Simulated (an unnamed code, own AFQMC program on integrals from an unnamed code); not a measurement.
# RuO (triplet): AFQMC on the coupled-cluster ladder at distance Ru1–O2 = 5.671 Å, def2-TZVP

How near does AFQMC come to the top of the ladder for RuO (triplet)?

Computed with the unnamed code, Gaussian basis, and an in-house AFQMC program on its integrals; all values are calculated. Level: def2-TZVP, frozen cores.

The runs, in order: CCSD(T) on UHF; CCSDT(Q) on UHF; PBE (unrestricted); PBE0 (unrestricted); Phaseless AFQMC, CISD trial on UHF.

8 further runs of the same task are left out: 1 for a known fault of the program, 7 that didn't finish.

**1. The system**

The geometry derives from a PBE0/def2-TZVP stationary point (not a proven minimum). One bond is set to the value named and the two fragments are kept rigid. No spin-orbit coupling is included. Elements past krypton take def2 core potentials.

2 atoms, charge 0, spin multiplicity 3.

Atoms are counted from 1 here; the program's logs count them from 0.

No contacts short enough for the rule that draws bonds.

**2. CCSD(T) on UHF**

The input, in.yaml:

```yaml
crystal:
  periodic: [false, false, false]
  atoms:
    - {symbol: Ru, position_ang: [0.000000, 0.000000, 0.000000]}
    - {symbol: O, position_ang: [0.000000, 0.000000, 5.671000]}
basis:
  gaussian: {orbitals: def2-TZVP}
magnetization: {spin_polarized: true, initial_magnetization: 2}
correlation: {method: ccsd_t, electrons: outside_noble_gas, hamiltonian_folder: ham}
```

Launch:

```bash
$ dft run in.yaml --threads 1 --pin off --events-out ev --progress --plain --max-ram 16896MiB --backend cuda --devices 0, --max-vram 18GiB
```

Output (excerpt; [...] marks lines left out):

```text
Functional definition: HF
  name "HF"
  cite "Fock, Z. Phys. 61, 126 (1930) doi:10.1007/BF01340294"
  parent pbe
[...]
573 factors; integrals over basis functions are off by at most 1.0e-3 eV
[...]
mean field -4597.00440370 eV, -168.9367958744 hartree, gradient 2.2e-10 eV, S^2 4.011385; 77 other end points of the search recorded, 0 dependent functions left out
determinant -4597.00440370 eV, -168.9367958744 hartree, with singles and doubles -4605.17999520 eV, -169.2372433204 hartree
determinant -4597.00432440 eV, -168.9367929604 hartree, with singles and doubles -4605.18000392 eV, -169.2372436410 hartree
determinant -4597.00394537 eV, -168.9367790313 hartree, with singles and doubles -4605.18026480 eV, -169.2372532283 hartree
determinant -4597.00384310 eV, -168.9367752727 hartree, with singles and doubles -4605.18065866 eV, -169.2372677024 hartree
determinant -4597.00373947 eV, -168.9367714644 hartree, with singles and doubles -4605.18041909 eV, -169.2372588981 hartree
determinant -4596.70308974 eV, -168.9257227906 hartree, with singles and doubles -4604.98729654 eV, -169.2301617755 hartree
determinant -4596.70259396 eV, -168.9257045711 hartree, with singles and doubles -4604.98773058 eV, -169.2301777260 hartree
determinant -4596.33573706 eV, -168.9122228289 hartree, with singles and doubles -4604.63508351 eV, -169.2172181851 hartree
[...]
determinant -4597.00373947 eV, -168.9367714644 hartree, with singles and doubles -4605.17749748 eV, -169.2371515310 hartree
determinant -4596.70308974 eV, -168.9257227906 hartree, with singles and doubles -4604.98801640 eV, -169.2301882297 hartree
determinant -4596.70259396 eV, -168.9257045711 hartree, with singles and doubles -4604.98751031 eV, -169.2301696313 hartree
determinant -4596.33573706 eV, -168.9122228289 hartree, with singles and doubles -4604.63415129 eV, -169.2171839267 hartree
determinant -4596.33458371 eV, -168.9121804439 hartree, with singles and doubles -4604.63303234 eV, -169.2171428060 hartree
determinant -4596.33454397 eV, -168.9121789835 hartree, with singles and doubles -4604.63336411 eV, -169.2171549986 hartree
determinant -4596.33427566 eV, -168.9121691233 hartree, with singles and doubles -4604.63257097 eV, -169.2171258512 hartree
determinant -4596.33400632 eV, -168.9121592250 hartree, with singles and doubles -4604.63236466 eV, -169.2171182692 hartree
determinant -4596.33355715 eV, -168.9121427187 hartree, with singles and doubles -4604.63205115 eV, -169.2171067482 hartree
5 core orbitals not correlated: weight in the atoms' cores, before any rotation towards them, 0.999 or more for the frozen orbitals, at most 0.000 for the correlated occupied ones
reference -4597.00440370 eV, -168.9367958744 hartree; 8, 6 occupied and 58, 60 virtual orbitals, 573 factors
second order -7.55365483 eV of doubles, -0.00000000 eV of singles
cycle   1  -8.17408936 eV  change    6.7e-7 eV  update   7.5e-6
perturbative correction -0.15577739 eV, -0.0057247134 hartree
Total energy: -4605.33427045 eV, -169.2429128313 hartree
```

Wall time 2.7 min (1 × NVIDIA H100 80GB HBM3 with 1 thread of AMD EPYC 7R13 (Zen 3), shared host); peak host memory 1.7 GiB.

From the report: ⟨S²⟩ of the determinant 4.011 (pure triplet: 2.00); correlation -8.3299 eV; T1 0.009; largest double amplitude 0.04. The determinant is far from a pure spin state, so its energy mixes those of several spin states (harmless only where they are near-degenerate, as at dissociation).

This run also writes the integrals to the folder ham.

**3. CCSDT(Q) on UHF**

Changes to in.yaml since step 2:

```diff
@@ -8,2 +8,2 @@
 magnetization: {spin_polarized: true, initial_magnetization: 2}
-correlation: {method: ccsd_t, electrons: outside_noble_gas, hamiltonian_folder: ham}
+correlation: {method: ccsdt_q, electrons: outside_noble_gas}
```

Same command.

Output (excerpt; [...] marks lines left out):

```text
Functional definition: HF
  name "HF"
  cite "Fock, Z. Phys. 61, 126 (1930) doi:10.1007/BF01340294"
  parent pbe
[...]
876 factors; integrals over basis functions are off by at most 3.9e-7 eV
[...]
mean field -4597.00441092 eV, -168.9367961398 hartree, gradient 2.4e-10 eV, S^2 4.011385; 70 other end points of the search recorded, 0 dependent functions left out
determinant -4597.00441092 eV, -168.9367961398 hartree, with singles and doubles -4605.18040428 eV, -169.2372583539 hartree
determinant -4597.00394859 eV, -168.9367791495 hartree, with singles and doubles -4605.18338869 eV, -169.2373680291 hartree
determinant -4597.00384627 eV, -168.9367753894 hartree, with singles and doubles -4605.18367781 eV, -169.2373786541 hartree
determinant -4597.00374265 eV, -168.9367715812 hartree, with singles and doubles -4605.18060100 eV, -169.2372655834 hartree
[...]
determinant -4596.70259712 eV, -168.9257046872 hartree, with singles and doubles -4604.98753116 eV, -169.2301703973 hartree
determinant -4596.33574848 eV, -168.9122232484 hartree, with singles and doubles -4604.63417205 eV, -169.2171846895 hartree
determinant -4596.33573651 eV, -168.9122228085 hartree, with singles and doubles -4604.63416594 eV, -169.2171844652 hartree
5 core orbitals not correlated: weight in the atoms' cores, before any rotation towards them, 0.999 or more for the frozen orbitals, at most 0.000 for the correlated occupied ones
reference -4597.00441092 eV, -168.9367961398 hartree; 8, 6 occupied and 58, 60 virtual orbitals, 876 factors
second order -7.55367120 eV of doubles, -0.00000000 eV of singles
cycle   1  -8.01413967 eV  change   -4.6e-1 eV  update   5.4e-2
[...]
cycle  34  -8.34774245 eV  change   -1.7e-7 eV  update   1.6e-6
perturbative correction -0.00616088 eV, -0.0002264083 hartree
Total energy: -4605.35831425 eV, -169.2437964247 hartree
```

It took 91 s on 1 × NVIDIA H100 80GB HBM3 with 1 thread of AMD EPYC 7R13 (Zen 3), shared host; peak host memory 1.7 GiB.

From the report: ⟨S²⟩ of the determinant 4.011 (pure triplet: 2.00); correlation -8.3539 eV; T1 0.009; largest double amplitude 0.04. The determinant is far from a pure spin state, so its energy mixes those of several spin states (harmless only where they are near-degenerate, as at dissociation).

**4. PBE (unrestricted)**

Changes to in.yaml since step 3:

```diff
@@ -8,2 +8,3 @@
 magnetization: {spin_polarized: true, initial_magnetization: 2}
-correlation: {method: ccsdt_q, electrons: outside_noble_gas}
+hamiltonian: {xc: {name: PBE}}
+output: {orbitals: {seedname: orbitals}}
```

Launch:

```bash
$ dft run in.yaml --threads 1 --pin off --events-out ev --progress --plain --max-ram 5632MiB --backend cpu
```

Output (excerpt; [...] marks lines left out):

```text
Functional definition: PBE
  name "PBE"
  cite "Perdew, Burke & Ernzerhof, Phys. Rev. Lett. 77, 3865 (1996) doi:10.1103/PhysRevLett.77.3865"
  parent pbe
[...]
505 factors; their error is unknown
[...]
mean field -4621.36911472 eV, -169.8321824895 hartree, gradient 7.1e-8 eV, S^2 3.848700; 49 other end points of the search recorded, 0 dependent functions left out
reference -4621.36916027 eV, -169.8321841635 hartree; 13, 11 occupied and 58, 60 virtual orbitals, 505 factors
Total energy: -4621.36916027 eV, -169.8321841635 hartree
```

Run time: 4.4 min. Hardware: 1 thread of AMD EPYC 7R13 (Zen 3), shared host; peak memory 1.7 GiB.

From the report: ⟨S²⟩ of the determinant 3.849 (pure triplet: 2.00). The determinant is far from a pure spin state, so its energy mixes those of several spin states (harmless only where they are near-degenerate, as at dissociation).

**5. PBE0 (unrestricted)**

Changes to in.yaml since step 4:

```diff
@@ -8,3 +8,3 @@
 magnetization: {spin_polarized: true, initial_magnetization: 2}
-hamiltonian: {xc: {name: PBE}}
+hamiltonian: {xc: {name: PBE0}}
 output: {orbitals: {seedname: orbitals}}
```

Launched as before.

Output (excerpt; [...] marks lines left out):

```text
Functional definition: PBE0
  name "PBE0"
  cite "Adamo & Barone, J. Chem. Phys. 110, 6158 (1999) doi:10.1063/1.478522"
  cite "Perdew, Burke & Ernzerhof, Phys. Rev. Lett. 77, 3865 (1996) doi:10.1103/PhysRevLett.77.3865"
  parent pbe
[...]
529 factors; their error is unknown
[...]
mean field -4620.84657389 eV, -169.8129794682 hartree, gradient 4.2e-6 eV, S^2 3.998124; 35 other end points of the search recorded, 0 dependent functions left out
reference -4620.84660648 eV, -169.8129806657 hartree; 13, 11 occupied and 58, 60 virtual orbitals, 529 factors
Total energy: -4620.84660648 eV, -169.8129806657 hartree
```

It took 3.1 min on 1 thread of AMD EPYC 7R13 (Zen 3), shared host; peak memory 1.7 GiB.

From the report: ⟨S²⟩ of the determinant 3.998 (pure triplet: 2.00). The determinant is far from a pure spin state, so its energy mixes those of several spin states (harmless only where they are near-degenerate, as at dissociation).

**6. Phaseless AFQMC, CISD trial on UHF**

It reads the integrals that the CCSD(T) run on this determinant wrote.

Launch:

```bash
$ afqmc ham --method phaseless --trial cisd --walkers 3400 --populations 20 --least-time 60 --time-step 0.005 --steps-per-block 50 --equilibration-blocks 40 --max-blocks 4000 --target-error 0.00045 --factor-cut 1e-05 --start spin_pure --seed 8812 --release-times 0.24,0.6,1.2,1.8,2.6 --release-step 0.04 --release-every 3 --taylor-order 6
```

Output:

```text
orbitals 66  electrons 8 6  factors 460 of 573
reference energy -168.93679587 Eh
CCSD correlation -0.30039220 Eh in 14 cycles, weight of the determinant in the CISD state 0.9169
energy of the start -169.236998 Eh
 block  time / (1/Eh)  mean weight  energy / Eh
     1     0.250  0.9995  -169.235101
     2     0.500  1.0002  -169.238216
     3     0.750  1.0001  -169.240107
     4     1.000  1.0001  -169.240925
     5     1.250  0.9998  -169.241465
     6     1.500  0.9999  -169.241555
     7     1.750  1.0001  -169.241957
     8     2.000  0.9994  -169.242269
     9     2.250  1.0003  -169.242546
    10     2.500  1.0000  -169.243235
    11     2.750  1.0002  -169.243305
    13     3.250  1.0005  -169.243228
    15     3.750  0.9998  -169.243142
    17     4.250  0.9996  -169.242884
    19     4.750  0.9997  -169.243450
    21     5.250  1.0001  -169.242982
    23     5.750  0.9998  -169.243975
    25     6.250  0.9998  -169.243831
    27     6.750  1.0001  -169.243400
    29     7.250  0.9997  -169.242867
    31     7.750  1.0000  -169.243643
    33     8.250  1.0003  -169.243238
    35     8.750  1.0001  -169.243577
    37     9.250  0.9998  -169.243668
    39     9.750  0.9996  -169.242727
    41    10.250  0.9997  -169.242799
    43    10.750  0.9987  -169.242772
    45    11.250  1.0001  -169.243372
    47    11.750  1.0001  -169.242842
    49    12.250  0.9998  -169.242545
    51    12.750  0.9996  -169.242842
    53    13.250  0.9997  -169.242737
    55    13.750  1.0001  -169.242348
    57    14.250  0.9996  -169.242354
    59    14.750  1.0003  -169.243443
    61    15.250  1.0002  -169.242759
    63    15.750  0.9995  -169.242173
    65    16.250  1.0006  -169.242406
    67    16.750  0.9997  -169.243192
    69    17.250  0.9994  -169.243230
    71    17.750  0.9999  -169.242671
    73    18.250  1.0004  -169.242080
    75    18.750  1.0000  -169.242528
    77    19.250  0.9999  -169.242776
    79    19.750  1.0002  -169.243197
    81    20.250  0.9999  -169.242636
    83    20.750  0.9989  -169.242303
    85    21.250  0.9997  -169.242490
    87    21.750  1.0007  -169.242150
    89    22.250  1.0002  -169.242755
error from the spread of 20 populations
released: time / (1/Eh)  energy / Eh  error  mean overlap
  0.24  -169.243200  0.000123  0.9984
  0.60  -169.243309  0.000097  0.9980
  1.20  -169.239720  0.003575  0.9911
  1.80  -169.243699  0.000151  0.9735
  2.60  -169.243615  0.000322  0.9798
energy -169.242812 +/- 0.000097 Eh
```

Hardware: 1 × NVIDIA H100 80GB HBM3 with 2 threads of AMD EPYC 7R13 (Zen 3), shared host.

Energy -4605.3315 ± 0.0026 eV. Caveats: constraint bias not in the error.

**7. AFQMC on the ladder**

On the UHF determinant, counted from CCSDT(Q) (a yardstick, not exact):

| level | energy (eV) | from CCSDT(Q) (meV) | statistical error (meV) |
| --- | --- | --- | --- |
| HF | -4597.0044 | +8353.9 |  |
| MP2 | -4604.5581 | +800.3 |  |
| CCSD | -4605.1785 | +179.8 |  |
| CCSD(T) | -4605.3343 | +24.0 |  |
| CCSDT(Q) | -4605.3583 | 0.0 |  |
| Phaseless AFQMC, CISD trial, step 0.005, 3400 walkers | -4605.3315 | +26.8 | 2.6 |

The functionals' totals stand on their own zeros and serve differences with other points: PBE -4621.369 eV; PBE0 -4620.847 eV.

**8. Outcome**

| quantity | value |
| --- | --- |
| CCSD(T) on UHF from CCSDT(Q) | +24.0 meV |
| Phaseless AFQMC, CISD trial on UHF from CCSDT(Q) | +26.8 ± 2.6 meV |

In words: On UHF the phaseless walk with the CISD trial lies +26.8 meV from CCSDT(Q), 10 times its error bar. Error bars are statistical and leave out the constraint, the time step and what remains of the start. Ru carries a core potential, and spin-orbit coupling is left out.
